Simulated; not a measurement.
# AsH4+ (singlet): one geometry, many settings at scale of all distances = 0.881, part 2 of 2

Gaussian basis; the settings change from run to run. The steps go on from the part before.

### Step 7. MP2 on RHF/6-31G

Input file in.yaml:

```yaml
crystal:
  periodic: [false, false, false]
  atoms:
    - {symbol: As, position_ang: [0.000000, 0.000000, 0.000000]}
    - {symbol: H, position_ang: [0.756846, 0.759244, 0.757776]}
    - {symbol: H, position_ang: [-0.759938, -0.755796, 0.758129]}
    - {symbol: H, position_ang: [-0.755971, 0.756664, -0.761223]}
    - {symbol: H, position_ang: [0.759063, -0.760112, -0.754682]}
basis:
  gaussian: {orbitals: 6-31G}
total_charge: 1
magnetization: {spin_polarized: false}
correlation: {method: mp2, electrons: valence}
scf: {lower_state_search: light}
```

Run with:

```sh
> dft run in.yaml --threads 1 --pin off --events-out ev --progress --plain --max-ram 2393MiB
```

The program printed:

```text
Functional definition: HF
  name "HF"
  cite "Fock, Z. Phys. 61, 126 (1930) doi:10.1007/BF01340294"
  parent pbe
  exchange = exact_x
  correlation = 0
378 factors; integrals over basis functions are off by at most 5.2e-4 eV
mean field evaluation 1: about -60838.6577 eV, gradient 1.0e1 eV
mean field evaluation 2: about -60838.6618 eV, gradient 1.0e1 eV
mean field evaluation 4: about -60839.0882 eV, gradient 1.3e0 eV
mean field evaluation 8: about -60839.0890 eV, gradient 3.9e-7 eV
mean field -60839.08896337 eV, -2235.7952811881 hartree, gradient 1.1e-6 eV, S^2 0.000000; 0 other end points of the search recorded, 0 dependent functions left out
9 core orbitals not correlated: weight in the atoms' cores, before any rotation towards them, 1.000 or more for the frozen orbitals, at most 0.000 for the correlated occupied ones
reference -60839.08896337 eV, -2235.7952811881 hartree; 9, 9 occupied and 19, 19 virtual orbitals, 378 factors
second order -5.73754086 eV of doubles, -0.00000000 eV of singles
Total energy: -60844.82650423 eV, -2236.0061319256 hartree
```

Run time: 0.27 s. Hardware: 1 thread of Arm Neoverse V2, shared host.

### Step 8. CCSDT/def2-mTZVP

in.yaml, as its differences from that of step 7:

```diff
@@ -9,6 +9,6 @@
 basis:
-  gaussian: {orbitals: 6-31G}
+  gaussian: {orbitals: def2-mTZVP, fitting: {mean_field: def2-universal-jkfit}}
 total_charge: 1
-magnetization: {spin_polarized: false}
-correlation: {method: mp2, electrons: valence}
-scf: {lower_state_search: light}
+magnetization: {spin_polarized: true, initial_magnetization: 0}
+hamiltonian: {xc: {name: PBE}}
+correlation: {method: ccsdt, electrons: outside_noble_gas}
```

Same command.

The program printed:

```text
Functional definition: PBE
  name "PBE"
  cite "Perdew, Burke & Ernzerhof, Phys. Rev. Lett. 77, 3865 (1996) doi:10.1103/PhysRevLett.77.3865"
  parent pbe
  parameter kappa = 0.804
  parameter beta = 0.06672455060314922
  exchange = pbe_x(kappa = kappa, mu = beta*pi^2/3)
  correlation = pbe_c(beta = beta)
338 factors; integrals over basis functions are off by at most 3.0e-1 eV
mean field evaluation 1: about -60885.1888 eV, gradient 1.3e1 eV
mean field evaluation 2: about -60885.1927 eV, gradient 1.3e1 eV
mean field evaluation 4: about -60886.2802 eV, gradient 4.5e0 eV
mean field evaluation 8: about -60886.3081 eV, gradient 3.9e-4 eV
mean field -60886.30805891 eV, -2237.5305509431 hartree, gradient 6.3e-6 eV, S^2 0.000000; 0 other end points of the search recorded, 0 dependent functions left out
14 core orbitals not correlated: weight in the atoms' cores, before any rotation towards them, 0.999 or more for the frozen orbitals, at most 0.000 for the correlated occupied ones
reference -60848.44325818 eV, -2236.1390451819 hartree; 4, 4 occupied and 30, 30 virtual orbitals, 338 factors
second order -2.79357612 eV of doubles, -0.22497435 eV of singles
cycle   1  -3.36765111 eV  change   -3.5e-1 eV  update   4.3e-2
cycle   2  -3.56098124 eV  change   -1.9e-1 eV  update   1.6e-2
cycle   3  -3.57097758 eV  change   -1.0e-2 eV  update   3.8e-3
cycle   4  -3.57065542 eV  change    3.2e-4 eV  update   1.3e-3
cycle   5  -3.57057313 eV  change    8.2e-5 eV  update   2.2e-4
cycle   6  -3.57042469 eV  change    1.5e-4 eV  update   6.1e-5
cycle   7  -3.57044453 eV  change   -2.0e-5 eV  update   1.1e-5
cycle   8  -3.57044717 eV  change   -2.6e-6 eV  update   2.7e-6
cycle   9  -3.57044527 eV  change    1.9e-6 eV  update   7.4e-7
cycle  10  -3.57044513 eV  change    1.4e-7 eV  update   1.7e-7
Total energy: -60852.01370331 eV, -2236.2702566202 hartree
```

Run time: 2.1 s. Hardware: 1 thread of Arm Neoverse V2, shared host.

From the report: ⟨S²⟩ of the determinant 0.000 (pure singlet: 0.00); correlation -3.5704 eV; T1 0.015; largest double amplitude 0.03. The orbitals are Kohn-Sham ones, so correlation energy and T1 don't compare with those on Hartree-Fock orbitals.

### Step 9. HF/cc-pVDZ

in.yaml, as its differences from that of step 8:

```diff
@@ -9,6 +9,7 @@
 basis:
-  gaussian: {orbitals: def2-mTZVP, fitting: {mean_field: def2-universal-jkfit}}
+  gaussian: {orbitals: cc-pVDZ}
 total_charge: 1
-magnetization: {spin_polarized: true, initial_magnetization: 0}
-hamiltonian: {xc: {name: PBE}}
-correlation: {method: ccsdt, electrons: outside_noble_gas}
+magnetization: {spin_polarized: false}
+hamiltonian: {xc: hf}
+scf: {lower_state_search: off}
+output: {orbitals: {seedname: orbitals}}
```

Same command.

The program printed:

```text
Functional definition: HF
  name "HF"
  cite "Fock, Z. Phys. 61, 126 (1930) doi:10.1007/BF01340294"
  parent pbe
  exchange = exact_x
  correlation = 0
these checks for a lower state are left out or cut short: stability, starts, cluster_reference, orbital_swaps, neighbouring_geometries, increment
497 factors; integrals over basis functions are off by at most 7.2e-4 eV
mean field evaluation 1: about -60847.8206 eV, gradient 1.2e1 eV
mean field evaluation 2: about -60847.8228 eV, gradient 1.2e1 eV
mean field evaluation 4: about -60848.4719 eV, gradient 8.4e-1 eV
mean field evaluation 8: about -60848.4763 eV, gradient 1.7e-6 eV
mean field -60848.47627691 eV, -2236.1402585978 hartree, gradient 1.7e-6 eV, S^2 0.000000; 0 other end points of the search recorded, 0 dependent functions left out
reference -60848.47627691 eV, -2236.1402585978 hartree; 18, 18 occupied and 29, 29 virtual orbitals, 497 factors
Total energy: -60848.47627691 eV, -2236.1402585978 hartree
Checks for a lower state left out: stability, starts, cluster_reference, orbital_swaps, neighbouring_geometries, increment
```

Run time: 0.3 s. Hardware: 1 thread of Arm Neoverse V2, shared host.

### Step 10. CCSDT(Q) on RHF/6-31G

in.yaml, as its differences from that of step 9:

```diff
@@ -9,7 +9,7 @@
 basis:
-  gaussian: {orbitals: cc-pVDZ}
+  gaussian: {orbitals: 6-31G}
 total_charge: 1
 magnetization: {spin_polarized: false}
-hamiltonian: {xc: hf}
+correlation: {method: ccsdt_q, electrons: outside_noble_gas}
 scf: {lower_state_search: off}
-output: {orbitals: {seedname: orbitals}}
+output: {forces: true}
```

Launched as before.

The program printed:

```text
Functional definition: HF
  name "HF"
  cite "Fock, Z. Phys. 61, 126 (1930) doi:10.1007/BF01340294"
  parent pbe
  exchange = exact_x
  correlation = 0
these checks for a lower state are left out or cut short: starts, cluster_reference, orbital_swaps, neighbouring_geometries, increment
669 factors; integrals over basis functions are off by at most 4.8e-8 eV
mean field evaluation 1: about -60838.6562 eV, gradient 1.0e1 eV
mean field evaluation 2: about -60838.6619 eV, gradient 1.0e1 eV
mean field evaluation 4: about -60839.0889 eV, gradient 1.3e0 eV
mean field evaluation 8: about -60839.0894 eV, gradient 4.6e-7 eV
mean field -60839.08940480 eV, -2235.7952974106 hartree, gradient 1.8e-6 eV, S^2 0.000000; 0 other end points of the search recorded, 0 dependent functions left out
14 core orbitals not correlated: weight in the atoms' cores, before any rotation towards them, 0.998 or more for the frozen orbitals, at most 0.001 for the correlated occupied ones
reference -60839.08940480 eV, -2235.7952974106 hartree; 4, 4 occupied and 19, 19 virtual orbitals, 669 factors
second order -1.63845643 eV of doubles, -0.00000000 eV of singles
cycle   1  -2.01343928 eV  change   -3.7e-1 eV  update   4.4e-2
cycle   2  -2.19601410 eV  change   -1.8e-1 eV  update   1.6e-2
cycle   3  -2.19978651 eV  change   -3.8e-3 eV  update   2.4e-3
cycle   4  -2.20031856 eV  change   -5.3e-4 eV  update   5.9e-4
cycle   5  -2.20032864 eV  change   -1.0e-5 eV  update   1.5e-4
cycle   6  -2.20030398 eV  change    2.5e-5 eV  update   3.0e-5
cycle   7  -2.20031823 eV  change   -1.4e-5 eV  update   8.5e-6
cycle   8  -2.20031968 eV  change   -1.4e-6 eV  update   1.6e-6
cycle   9  -2.20031933 eV  change    3.5e-7 eV  update   3.1e-7
perturbative correction -0.00012711 eV, -0.0000046711 hartree
the calculation of the forces begins
Total energy: -60841.28985124 eV, -2235.8761623255 hartree
Atom 0 at     0.000000     0.000000     0.000000 Å, force     0.000000    -0.000000    -0.000001 eV/Å
Atom 1 at     0.756846     0.759244     0.757776 Å, force     3.338631     3.349210     3.342735 eV/Å
Atom 2 at    -0.759938    -0.755796     0.758129 Å, force    -3.352270    -3.333999     3.344290 eV/Å
Atom 3 at    -0.755971     0.756664    -0.761223 Å, force    -3.334770     3.337827    -3.357938 eV/Å
Atom 4 at     0.759063    -0.760112    -0.754682 Å, force     3.348410    -3.353039    -3.329086 eV/Å
Dipole moment:    -0.000000     0.000000    -0.000000 e Å
Checks for a lower state left out: starts, cluster_reference, orbital_swaps, neighbouring_geometries, increment
```

Wall time 3.8 s (1 thread of Arm Neoverse V2, shared host).

From the report: correlation -2.2004 eV; T1 0.005; largest double amplitude 0.03.

### Step 11. The runs in one table

Where basis and cores are those of an earlier FCI/6-31G run (-60841.2899 eV), and the state is the same kind, the miss against it is given. † marks a result that the program doubts.

| level | correlated | functions | energy (eV) | from FCI (meV) | time |
| --- | --- | --- | --- | --- | --- |
| CCSD(T) on RHF/6-31G | valence | 37 | -60845.0927 |  | 0.75 s |
| CASSCF(4,3)/STO-3G (lowest root of an average) |  | 22 | -60173.8782 |  | 1.6 s |
| BCCD(T) on UHF/6-31G | outside noble gas | 37 | -60841.2845 | 5.4 | 0.51 s |
| MRCISD+Q(relaxed)(6,4)/6-31G † | outside noble gas | 37 | -60841.2970 | -7.2 | 1.4 s |
| CCSD(T) on RHF/pcseg-2 | outside noble gas | 99 | -60854.6980 |  | 1.3 s |
| MP2 on RHF/6-31G | valence | 37 | -60844.8265 |  | 0.27 s |
| CCSDT/def2-mTZVP (on PBE orbitals) | outside noble gas | 48 | -60852.0137 |  | 2.1 s |
| HF/cc-pVDZ |  | 47 | -60848.4763 |  | 0.3 s |
| CCSDT(Q) on RHF/6-31G | outside noble gas | 37 | -60841.2899 | 0.0 | 3.8 s |

### Step 12. Outcome

The summary covers parts 1 to 2.

| quantity | value |
| --- | --- |
| runs | 9 |
| quickest | MP2 on RHF/6-31G, 0.27 s |
| slowest | CCSDT(Q) on RHF/6-31G, 3.8 s |

In words: Total energies in different bases, with other cores or another treatment of relativity can't be set against each other. CCSDT(Q) on RHF/6-31G took 14 times as long as MP2 on RHF/6-31G; the jobs differ in more than the method. Among the correlated runs with a miss given, it spans -7 to +5 meV.
